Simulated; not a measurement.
**Si₄SnH₁₂: a spread of methods and bases**

How do the results and run time of Si₄SnH₁₂ respond when the settings are drawn wide?

Computed with an electronic-structure code, Gaussian basis. Level: the settings change from run to run.

### 1 The geometry

An earlier PBE0-D4 in a triple-zeta def2 set relaxation fixed the geometry. Sn takes a core potential in def2 sets; no spin-orbit term is included.

SMILES `[SiH3][Sn]([SiH3])([SiH3])[SiH3]`, 17 atoms, charge 0, spin multiplicity 1.

Atoms are counted from 1 here; the program's logs count them from 0.

Bond lengths: Si1–Sn2 2.563 Å, Si1–H6 1.487 Å, Si1–H7 1.487 Å, Si1–H8 1.487 Å, Sn2–Si3 2.563 Å, Sn2–Si4 2.563 Å, Sn2–Si5 2.563 Å, Si3–H9 1.487 Å, Si3–H10 1.487 Å, Si3–H11 1.487 Å, Si4–H12 1.487 Å, Si4–H13 1.487 Å, Si4–H14 1.487 Å, Si5–H15 1.487 Å, Si5–H16 1.487 Å, Si5–H17 1.487 Å. Angles: Sn2–Si1–H6 110.2°, Sn2–Si1–H7 110.3°, Sn2–Si1–H8 110.3°, H6–Si1–H7 108.7°, H6–Si1–H8 108.6°, H7–Si1–H8 108.7°, Si1–Sn2–Si3 109.4°, Si1–Sn2–Si4 109.5°, Si1–Sn2–Si5 109.5°, Si3–Sn2–Si4 109.5°, Si3–Sn2–Si5 109.4°, Si4–Sn2–Si5 109.5°, Sn2–Si3–H9 110.3°, Sn2–Si3–H10 110.3°, Sn2–Si3–H11 110.3°, H9–Si3–H10 108.6°, H9–Si3–H11 108.7°, H10–Si3–H11 108.6° and more.

### 2 CAM-B3LYP/ANO-RCC-VTZP

Options: D3(BJ) with three-body dispersion, high accuracy.

File in.yaml:

```yaml
crystal:
  periodic: [false, false, false]
  atoms:
    - {symbol: Si, position_ang: [-0.384534, 1.384156, -2.120472]}
    - {symbol: Sn, position_ang: [-0.002532, -0.000817, 0.001839]}
    - {symbol: Si, position_ang: [2.467496, 0.130249, 0.673055]}
    - {symbol: Si, position_ang: [-0.637446, -2.443301, -0.444624]}
    - {symbol: Si, position_ang: [-1.451000, 0.928187, 1.901074]}
    - {symbol: H, position_ang: [-0.026293, 2.807252, -1.877855]}
    - {symbol: H, position_ang: [0.455606, 0.865045, -3.232718]}
    - {symbol: H, position_ang: [-1.812455, 1.316536, -2.531388]}
    - {symbol: H, position_ang: [2.708871, -0.664853, 1.906737]}
    - {symbol: H, position_ang: [2.856651, 1.542057, 0.933423]}
    - {symbol: H, position_ang: [3.327465, -0.407185, -0.415070]}
    - {symbol: H, position_ang: [-0.397354, -3.268562, 0.769330]}
    - {symbol: H, position_ang: [0.177925, -2.991485, -1.561345]}
    - {symbol: H, position_ang: [-2.075373, -2.543940, -0.811520]}
    - {symbol: H, position_ang: [-2.891392, 0.847716, 1.538918]}
    - {symbol: H, position_ang: [-1.229524, 0.147531, 3.147642]}
    - {symbol: H, position_ang: [-1.105113, 2.350912, 2.163072]}
basis:
  gaussian: {orbitals: ANO-RCC-VTZP}
hamiltonian: {xc: {name: CAM-B3LYP}, dispersion: d3bjatm}
accuracy: high
output: {forces: true}
```

Started as:

```bash
> dft run in.yaml --threads 2 --pin off --events-out ev --progress --plain --max-ram 22528MiB --backend cuda --devices 0, --max-vram 18GiB
```

Standard output:

```text
Functional definition: CAM-B3LYP
  name "CAM-B3LYP"
  cite "Yanai, Tew & Handy, Chem. Phys. Lett. 393, 51 (2004) doi:10.1016/j.cplett.2004.06.011"
  cite "Iikura, Tsuneda, Yanai & Hirao, J. Chem. Phys. 115, 3540 (2001) doi:10.1063/1.1383587"
  cite "Becke, Phys. Rev. A 38, 3098 (1988) doi:10.1103/PhysRevA.38.3098"
  cite "Lee, Yang & Parr, Phys. Rev. B 37, 785 (1988) doi:10.1103/PhysRevB.37.785"
  cite "Vosko, Wilk & Nusair, Can. J. Phys. 58, 1200 (1980) doi:10.1139/p80-159"
  parameter alpha = 0.19
  parameter beta = 0.46
  parameter omega = 0.33/bohr
  parameter ac = 0.81
  # Exact exchange under (alpha + beta erf(omega r))/r, Becke's under what is left of 1/r.
  exchange = (1 - alpha - beta)*b88_x + beta*b88_x_sr(omega) + alpha*exact_x + beta*exact_x_lr(omega)
  correlation = (1 - ac)*vwn5_c + ac*lyp_c
6947 factors; integrals over basis functions are off by at most 4.9e-9 eV
1365 factors; integrals over basis functions are off by at most 1.8e-9 eV
mean field evaluation 1: about -199853.9015 eV, gradient 1.6e1 eV
mean field evaluation 2: about -199854.6384 eV, gradient 9.5e0 eV
mean field evaluation 4: about -199854.8182 eV, gradient 7.5e-1 eV
mean field evaluation 8: about -199854.9430 eV, gradient 5.5e-2 eV
mean field evaluation 16: about -199854.9430 eV, gradient 3.5e-6 eV
mean field -199854.94298865 eV, -7344.5336882870 hartree, gradient 7.8e-8 eV, S^2 0.000000; 0 other end points of the search recorded, 0 dependent functions left out
the calculation of the forces begins
reference -199854.94302788 eV, -7344.5336897287 hartree; 59, 59 occupied and 313, 313 virtual orbitals, 6947 factors
Total energy: -199855.45749933 eV, -7344.5525962059 hartree
Relativity: scalar
Atom 0 at    -0.384534     1.384156    -2.120472 Å, force    -0.018269     0.067687    -0.102960 eV/Å
Atom 1 at    -0.002532    -0.000817     0.001839 Å, force     0.000526    -0.000154    -0.000155 eV/Å
Atom 2 at     2.467496     0.130249     0.673055 Å, force     0.120121     0.006474     0.032910 eV/Å
Atom 3 at    -0.637446    -2.443301    -0.444624 Å, force    -0.030638    -0.118715    -0.021577 eV/Å
Atom 4 at    -1.451000     0.928187     1.901074 Å, force    -0.070153     0.045534     0.092391 eV/Å
Atom 5 at    -0.026293     2.807252    -1.877855 Å, force    -0.036919    -0.134736    -0.032797 eV/Å
Atom 6 at     0.455606     0.865045    -3.232718 Å, force    -0.084583     0.056668     0.101255 eV/Å
Atom 7 at    -1.812455     1.316536    -2.531388 Å, force     0.139140     0.011944     0.032379 eV/Å
Atom 8 at     2.708871    -0.664853     1.906737 Å, force    -0.013897     0.078917    -0.119153 eV/Å
Atom 9 at     2.856651     1.542057     0.933423 Å, force    -0.028477    -0.138723    -0.023102 eV/Å
Atom 10 at     3.327465    -0.407185    -0.415070 Å, force    -0.075248     0.053503     0.109740 eV/Å
Atom 11 at    -0.397354    -3.268562     0.769330 Å, force    -0.026567     0.071600    -0.121364 eV/Å
Atom 12 at     0.177925    -2.991485    -1.561345 Å, force    -0.082815     0.044013     0.108587 eV/Å
Atom 13 at    -2.075373    -2.543940    -0.811520 Å, force     0.139418     0.000602     0.034174 eV/Å
Atom 14 at    -2.891392     0.847716     1.538918 Å, force     0.136448     0.011589     0.042848 eV/Å
Atom 15 at    -1.229524     0.147531     3.147642 Å, force    -0.027939     0.080478    -0.115483 eV/Å
Atom 16 at    -1.105113     2.350912     2.163072 Å, force    -0.040148    -0.136684    -0.017693 eV/Å
Dipole moment:    -0.000805    -0.000421    -0.000276 e Å
```

It took 2.7 min on 1 × H100 (card shared with other runs) with 2 threads of AMD EPYC 7R13, shared host; peak host memory 2.7 GiB.

Largest force 0.144 eV/Å, dipole 0.00 D.

### 3 r2SCAN0/def2-SVP

This run has charge +1, multiplicity 2, atoms shaken by 0.15 Å.

File in.yaml:

```yaml
crystal:
  periodic: [false, false, false]
  atoms:
    - {symbol: Si, position_ang: [-0.400158, 1.424122, -2.469309]}
    - {symbol: Sn, position_ang: [-0.077687, -0.117231, 0.010646]}
    - {symbol: Si, position_ang: [2.233886, 0.169304, 0.795415]}
    - {symbol: Si, position_ang: [-0.819327, -2.473373, -0.475009]}
    - {symbol: Si, position_ang: [-1.230735, 1.037098, 2.047257]}
    - {symbol: H, position_ang: [-0.211943, 2.937320, -2.090207]}
    - {symbol: H, position_ang: [0.365182, 0.951793, -3.372010]}
    - {symbol: H, position_ang: [-2.019230, 1.229816, -2.327046]}
    - {symbol: H, position_ang: [2.813131, -0.736152, 1.836141]}
    - {symbol: H, position_ang: [2.950326, 1.761573, 0.845794]}
    - {symbol: H, position_ang: [3.467641, -0.160102, -0.467438]}
    - {symbol: H, position_ang: [-0.493774, -3.221428, 0.541054]}
    - {symbol: H, position_ang: [0.265925, -3.116062, -1.327379]}
    - {symbol: H, position_ang: [-2.095209, -2.531159, -0.700769]}
    - {symbol: H, position_ang: [-2.890845, 0.945373, 1.589187]}
    - {symbol: H, position_ang: [-1.383219, 0.002920, 3.141991]}
    - {symbol: H, position_ang: [-0.933295, 2.519909, 2.349334]}
basis:
  gaussian: {orbitals: def2-SVP}
total_charge: 1
magnetization: {spin_polarized: true, initial_magnetization: 1}
hamiltonian: {xc: {name: r2SCAN0}}
output: {forces: true}
```

Started as:

```bash
> dft run in.yaml --threads 2 --pin off --events-out ev --progress --plain --max-ram 22528MiB --backend cpu
```

Standard output:

```text
Functional definition: r2SCAN0
  name "r2SCAN0"
  cite "Bursch, Neugebauer, Ehlert & Grimme, J. Chem. Phys. 156, 134105 (2022) doi:10.1063/5.0086040"
  cite "Furness, Kaplan, Ning, Perdew & Sun, J. Phys. Chem. Lett. 11, 8208 (2020) doi:10.1021/acs.jpclett.0c02405"
  cite "Furness, Kaplan, Ning, Perdew & Sun, J. Phys. Chem. Lett. 11, 9248 (2020) doi:10.1021/acs.jpclett.0c03077"
  parent r2scan
  parameter a = 0.25
  parameter k0 = 0.174
  parameter k1 = 0.065
  parameter a1 = 4.9479
  exchange = (1 - a)*r2scan_x(k0 = k0, k1 = k1, a1 = a1) + a*exact_x
  correlation = r2scan_c
1633 factors; integrals over basis functions are off by at most 1.2e-3 eV
mean field evaluation 1: about -37511.1562 eV, gradient 1.2e1 eV
mean field evaluation 2: about -37510.1357 eV, gradient 1.5e1 eV
mean field evaluation 4: about -37512.4119 eV, gradient 1.0e0 eV
mean field evaluation 8: about -37512.4826 eV, gradient 2.2e-1 eV
mean field evaluation 16: about -37512.4854 eV, gradient 3.7e-2 eV
mean field evaluation 32: about -37512.4861 eV, gradient 3.5e-4 eV
mean field evaluation 64: about -37512.4686 eV, gradient 1.1e0 eV
mean field -37512.48611891 eV, -1378.5584379936 hartree, gradient 5.7e-7 eV, S^2 0.756152; 5 other end points of the search recorded, 0 dependent functions left out
the calculation of the forces begins
reference -37512.48613330 eV, -1378.5584385226 hartree; 45, 44 occupied and 113, 114 virtual orbitals, 1633 factors
Total energy: -37512.48613330 eV, -1378.5584385226 hartree
Atom 0 at    -0.400158     1.424122    -2.469309 Å, force    -5.882154     4.149079     5.292139 eV/Å
Atom 1 at    -0.077687    -0.117231     0.010646 Å, force    -0.463433     0.497056     0.992060 eV/Å
Atom 2 at     2.233886     0.169304     0.795415 Å, force     5.658051     2.107479    -2.447616 eV/Å
Atom 3 at    -0.819327    -2.473373    -0.475009 Å, force     4.636718     1.452878    -3.245656 eV/Å
Atom 4 at    -1.230735     1.037098     2.047257 Å, force    -3.828687     0.423430    -0.810561 eV/Å
Atom 5 at    -0.211943     2.937320    -2.090207 Å, force     0.207414    -1.496304    -0.236791 eV/Å
Atom 6 at     0.365182     0.951793    -3.372010 Å, force     3.527737    -2.581019    -4.316398 eV/Å
Atom 7 at    -2.019230     1.229816    -2.327046 Å, force     2.115602    -0.230224    -0.449532 eV/Å
Atom 8 at     2.813131    -0.736152     1.836141 Å, force    -0.564428     0.091018     0.153484 eV/Å
Atom 9 at     2.950326     1.761573     0.845794 Å, force    -1.736126    -2.262627     0.409001 eV/Å
Atom 10 at     3.467641    -0.160102    -0.467438 Å, force    -2.150687     0.110761     1.627262 eV/Å
Atom 11 at    -0.493774    -3.221428     0.541054 Å, force     1.012064    -2.328706     4.759996 eV/Å
Atom 12 at     0.265925    -3.116062    -1.327379 Å, force    -0.803898     0.604691    -0.545889 eV/Å
Atom 13 at    -2.095209    -2.531159    -0.700769 Å, force    -5.060619    -0.171767    -1.412087 eV/Å
Atom 14 at    -2.890845     0.945373     1.589187 Å, force     2.428747     0.411411     0.511197 eV/Å
Atom 15 at    -1.383219     0.002920     3.141991 Å, force     0.775994     0.372236    -0.183255 eV/Å
Atom 16 at    -0.933295     2.519909     2.349334 Å, force     0.127704    -1.149392    -0.097353 eV/Å
Dipole moment:    -0.316622     0.248097    -0.736376 e Å
```

Wall time 91 s (2 threads of AMD EPYC 7R13, shared host); peak memory 0.92 GiB.

Largest force 8.934 eV/Å, ⟨S²⟩ 0.756.

### 4 r2SCANh/def2-TZVPP

Options: D3(BJ) with three-body dispersion, relativity set to none.

File in.yaml:

```yaml
crystal:
  periodic: [false, false, false]
  atoms:
    - {symbol: Si, position_ang: [-0.384534, 1.384156, -2.120472]}
    - {symbol: Sn, position_ang: [-0.002532, -0.000817, 0.001839]}
    - {symbol: Si, position_ang: [2.467496, 0.130249, 0.673055]}
    - {symbol: Si, position_ang: [-0.637446, -2.443301, -0.444624]}
    - {symbol: Si, position_ang: [-1.451000, 0.928187, 1.901074]}
    - {symbol: H, position_ang: [-0.026293, 2.807252, -1.877855]}
    - {symbol: H, position_ang: [0.455606, 0.865045, -3.232718]}
    - {symbol: H, position_ang: [-1.812455, 1.316536, -2.531388]}
    - {symbol: H, position_ang: [2.708871, -0.664853, 1.906737]}
    - {symbol: H, position_ang: [2.856651, 1.542057, 0.933423]}
    - {symbol: H, position_ang: [3.327465, -0.407185, -0.415070]}
    - {symbol: H, position_ang: [-0.397354, -3.268562, 0.769330]}
    - {symbol: H, position_ang: [0.177925, -2.991485, -1.561345]}
    - {symbol: H, position_ang: [-2.075373, -2.543940, -0.811520]}
    - {symbol: H, position_ang: [-2.891392, 0.847716, 1.538918]}
    - {symbol: H, position_ang: [-1.229524, 0.147531, 3.147642]}
    - {symbol: H, position_ang: [-1.105113, 2.350912, 2.163072]}
basis:
  gaussian: {orbitals: def2-TZVPP}
hamiltonian: {xc: {name: r2SCANh}, dispersion: d3bjatm, pseudopotentials: {relativity: none}}
```

Started as:

```bash
> dft run in.yaml --threads 2 --pin off --events-out ev --progress --plain --max-ram 22528MiB --backend cuda --devices 0, --max-vram 18GiB
```

Standard output:

```text
Functional definition: r2SCANh
  name "r2SCANh"
  cite "Bursch, Neugebauer, Ehlert & Grimme, J. Chem. Phys. 156, 134105 (2022) doi:10.1063/5.0086040"
  cite "Furness, Kaplan, Ning, Perdew & Sun, J. Phys. Chem. Lett. 11, 8208 (2020) doi:10.1021/acs.jpclett.0c02405"
  cite "Furness, Kaplan, Ning, Perdew & Sun, J. Phys. Chem. Lett. 11, 9248 (2020) doi:10.1021/acs.jpclett.0c03077"
  parent r2scan
  parameter a = 0.1
  parameter k0 = 0.174
  parameter k1 = 0.065
  parameter a1 = 4.9479
  exchange = (1 - a)*r2scan_x(k0 = k0, k1 = k1, a1 = a1) + a*exact_x
  correlation = r2scan_c
2263 factors; their error is unknown
mean field evaluation 1: about -37536.1627 eV, gradient 2.0e1 eV
mean field evaluation 2: about -37536.9260 eV, gradient 1.5e1 eV
mean field evaluation 4: about -37537.5409 eV, gradient 1.2e0 eV
mean field evaluation 8: about -37537.5504 eV, gradient 2.4e-1 eV
mean field evaluation 16: about -37537.5505 eV, gradient 6.0e-6 eV
mean field -37537.55045854 eV, -1379.4795354859 hartree, gradient 6.0e-6 eV, S^2 0.000000; 0 other end points of the search recorded, 0 dependent functions left out
reference -37537.55047850 eV, -1379.4795362195 hartree; 45, 45 occupied and 341, 341 virtual orbitals, 2263 factors
Total energy: -37537.72849402 eV, -1379.4860781688 hartree
```

Wall time 3.6 s (1 × H100 (card shared with other runs) with 2 threads of AMD EPYC 7R13, shared host); peak host memory 0.96 GiB.

### 5 r2SCAN0/ANO-RCC-VTZP

Set apart from the defaults: finite nuclei, D4 dispersion, high accuracy.

in.yaml, as its differences from that of step 4:

```diff
@@ -21,3 +21,5 @@
 basis:
-  gaussian: {orbitals: def2-TZVPP}
-hamiltonian: {xc: {name: r2SCANh}, dispersion: d3bjatm, pseudopotentials: {relativity: none}}
+  gaussian: {orbitals: ANO-RCC-VTZP, nuclear_model: gaussian}
+hamiltonian: {xc: {name: r2SCAN0}, dispersion: d4}
+accuracy: high
+output: {forces: true}
```

The command is unchanged.

Standard output:

```text
Functional definition: r2SCAN0
  name "r2SCAN0"
  cite "Bursch, Neugebauer, Ehlert & Grimme, J. Chem. Phys. 156, 134105 (2022) doi:10.1063/5.0086040"
  cite "Furness, Kaplan, Ning, Perdew & Sun, J. Phys. Chem. Lett. 11, 8208 (2020) doi:10.1021/acs.jpclett.0c02405"
  cite "Furness, Kaplan, Ning, Perdew & Sun, J. Phys. Chem. Lett. 11, 9248 (2020) doi:10.1021/acs.jpclett.0c03077"
  parent r2scan
  parameter a = 0.25
  parameter k0 = 0.174
  parameter k1 = 0.065
  parameter a1 = 4.9479
  exchange = (1 - a)*r2scan_x(k0 = k0, k1 = k1, a1 = a1) + a*exact_x
  correlation = r2scan_c
6946 factors; integrals over basis functions are off by at most 4.8e-9 eV
mean field evaluation 1: about -199835.5855 eV, gradient 1.8e1 eV
mean field evaluation 2: about -199836.2899 eV, gradient 1.2e1 eV
mean field evaluation 4: about -199836.6495 eV, gradient 8.8e-1 eV
mean field evaluation 8: about -199836.8221 eV, gradient 6.9e-2 eV
mean field evaluation 16: about -199836.8221 eV, gradient 1.9e-6 eV
mean field -199836.82210261 eV, -7343.8677580079 hartree, gradient 1.7e-8 eV, S^2 0.000000; 0 other end points of the search recorded, 0 dependent functions left out
the calculation of the forces begins
reference -199836.82210433 eV, -7343.8677580709 hartree; 59, 59 occupied and 313, 313 virtual orbitals, 6946 factors
Total energy: -199836.98328672 eV, -7343.8736814148 hartree
Relativity: scalar
Atom 0 at    -0.384534     1.384156    -2.120472 Å, force    -0.014481     0.053853    -0.081759 eV/Å
Atom 1 at    -0.002532    -0.000817     0.001839 Å, force     0.000406    -0.000215    -0.000193 eV/Å
Atom 2 at     2.467496     0.130249     0.673055 Å, force     0.095432     0.005222     0.026167 eV/Å
Atom 3 at    -0.637446    -2.443301    -0.444624 Å, force    -0.024236    -0.094351    -0.017108 eV/Å
Atom 4 at    -1.451000     0.928187     1.901074 Å, force    -0.055617     0.036270     0.073470 eV/Å
Atom 5 at    -0.026293     2.807252    -1.877855 Å, force    -0.029709    -0.113441    -0.023177 eV/Å
Atom 6 at     0.455606     0.865045    -3.232718 Å, force    -0.068972     0.044099     0.087254 eV/Å
Atom 7 at    -1.812455     1.316536    -2.531388 Å, force     0.115254     0.007288     0.030566 eV/Å
Atom 8 at     2.708871    -0.664853     1.906737 Å, force    -0.015986     0.064717    -0.099348 eV/Å
Atom 9 at     2.856651     1.542057     0.933423 Å, force    -0.027934    -0.114466    -0.020262 eV/Å
Atom 10 at     3.327465    -0.407185    -0.415070 Å, force    -0.066505     0.043820     0.089094 eV/Å
Atom 11 at    -0.397354    -3.268562     0.769330 Å, force    -0.020776     0.063386    -0.099104 eV/Å
Atom 12 at     0.177925    -2.991485    -1.561345 Å, force    -0.067005     0.040642     0.090265 eV/Å
Atom 13 at    -2.075373    -2.543940    -0.811520 Å, force     0.115971     0.005045     0.028918 eV/Å
Atom 14 at    -2.891392     0.847716     1.538918 Å, force     0.115022     0.007825     0.031724 eV/Å
Atom 15 at    -1.229524     0.147531     3.147642 Å, force    -0.020417     0.064550    -0.098563 eV/Å
Atom 16 at    -1.105113     2.350912     2.163072 Å, force    -0.030448    -0.114244    -0.017943 eV/Å
Dipole moment:    -0.000730    -0.000379    -0.000248 e Å
```

Run time: 2.1 min. Hardware: 1 × H100 (card shared with other runs) with 2 threads of AMD EPYC 7R13, shared host; peak host memory 2.7 GiB.

Largest force 0.120 eV/Å, dipole 0.00 D.

### 6 wB97X-V/def2-TZVPP

in.yaml, as its differences from that of step 5:

```diff
@@ -21,5 +21,4 @@
 basis:
-  gaussian: {orbitals: ANO-RCC-VTZP, nuclear_model: gaussian}
-hamiltonian: {xc: {name: r2SCAN0}, dispersion: d4}
-accuracy: high
+  gaussian: {orbitals: def2-TZVPP}
+hamiltonian: {xc: {name: wB97X-V}}
 output: {forces: true}
```

Launched as before.

Standard output:

```text
Functional definition: wB97X-V
  name "wB97X-V"
  cite "Mardirossian & Head-Gordon, Phys. Chem. Chem. Phys. 16, 9904 (2014) doi:10.1039/C3CP54374A"
  cite "Becke, J. Chem. Phys. 107, 8554 (1997) doi:10.1063/1.475007"
  cite "Vydrov & Van Voorhis, J. Chem. Phys. 133, 244103 (2010) doi:10.1063/1.3521275"
  parameter omega = 0.3/bohr
  parameter cx = 0.167
  parameter cx1 = 0.603
  parameter cx2 = 1.194
  parameter css0 = 0.556
  parameter css1 = -0.257
  parameter cos0 = 1.219
  parameter cos1 = -1.850
  parameter b = 6.0
  parameter c = 0.01
  exchange = spin_sum(e_x_unif_sr(omega)*poly(b97_u_x, 1 - cx, cx1, cx2)) + cx*exact_x_sr(omega) + exact_x_lr(omega)
  correlation = spin_sum(e_c_pw_same_spin*poly(b97_u_same, css0, css1))
      + integral(e_c_pw_opposite_spin*poly(b97_u_opposite, cos0, cos1)) + vv10(b, c)
2304 factors; their error is unknown
541 factors; integrals over basis functions are off by at most 8.6e-6 eV
mean field evaluation 1: about -37532.3481 eV, gradient 1.4e1 eV
mean field evaluation 2: about -37533.2805 eV, gradient 6.8e0 eV
mean field evaluation 4: about -37533.4213 eV, gradient 3.5e-1 eV
mean field evaluation 8: about -37533.4334 eV, gradient 2.0e-2 eV
mean field evaluation 16: about -37533.4979 eV, gradient 5.6e-5 eV
mean field -37533.49788085 eV, -1379.3306060027 hartree, gradient 5.6e-5 eV, S^2 0.000000; 0 other end points of the search recorded, 0 dependent functions left out
the calculation of the forces begins
reference -37533.49787736 eV, -1379.3306058744 hartree; 45, 45 occupied and 341, 341 virtual orbitals, 2304 factors
Total energy: -37533.49787736 eV, -1379.3306058744 hartree
Atom 0 at    -0.384534     1.384156    -2.120472 Å, force     0.001688    -0.005301     0.008770 eV/Å
Atom 1 at    -0.002532    -0.000817     0.001839 Å, force     0.000598    -0.000121    -0.000135 eV/Å
Atom 2 at     2.467496     0.130249     0.673055 Å, force    -0.009959    -0.000401    -0.002564 eV/Å
Atom 3 at    -0.637446    -2.443301    -0.444624 Å, force     0.002757     0.009856     0.001965 eV/Å
Atom 4 at    -1.451000     0.928187     1.901074 Å, force     0.006046    -0.003477    -0.007607 eV/Å
Atom 5 at    -0.026293     2.807252    -1.877855 Å, force    -0.012146    -0.040427    -0.013418 eV/Å
Atom 6 at     0.455606     0.865045    -3.232718 Å, force    -0.027229     0.019627     0.029015 eV/Å
Atom 7 at    -1.812455     1.316536    -2.531388 Å, force     0.043192     0.005456     0.007563 eV/Å
Atom 8 at     2.708871    -0.664853     1.906737 Å, force    -0.001041     0.024948    -0.036646 eV/Å
Atom 9 at     2.856651     1.542057     0.933423 Å, force    -0.005617    -0.043460    -0.006425 eV/Å
Atom 10 at     3.327465    -0.407185    -0.415070 Å, force    -0.020564     0.016994     0.035255 eV/Å
Atom 11 at    -0.397354    -3.268562     0.769330 Å, force    -0.009444     0.019216    -0.038688 eV/Å
Atom 12 at     0.177925    -2.991485    -1.561345 Å, force    -0.026805     0.010364     0.033703 eV/Å
Atom 13 at    -2.075373    -2.543940    -0.811520 Å, force     0.043094    -0.002784     0.009998 eV/Å
Atom 14 at    -2.891392     0.847716     1.538918 Å, force     0.041099     0.004844     0.015717 eV/Å
Atom 15 at    -1.229524     0.147531     3.147642 Å, force    -0.010933     0.026427    -0.033862 eV/Å
Atom 16 at    -1.105113     2.350912     2.163072 Å, force    -0.014736    -0.041761    -0.002640 eV/Å
Dipole moment:    -0.000790    -0.000412    -0.000271 e Å
```

It took 3.8 s on 1 × H100 (card shared with other runs) with 2 threads of AMD EPYC 7R13, shared host; peak host memory 1.1 GiB.

Largest force 0.044 eV/Å, dipole 0.00 D.

(Part 1 of 2 ends here.)
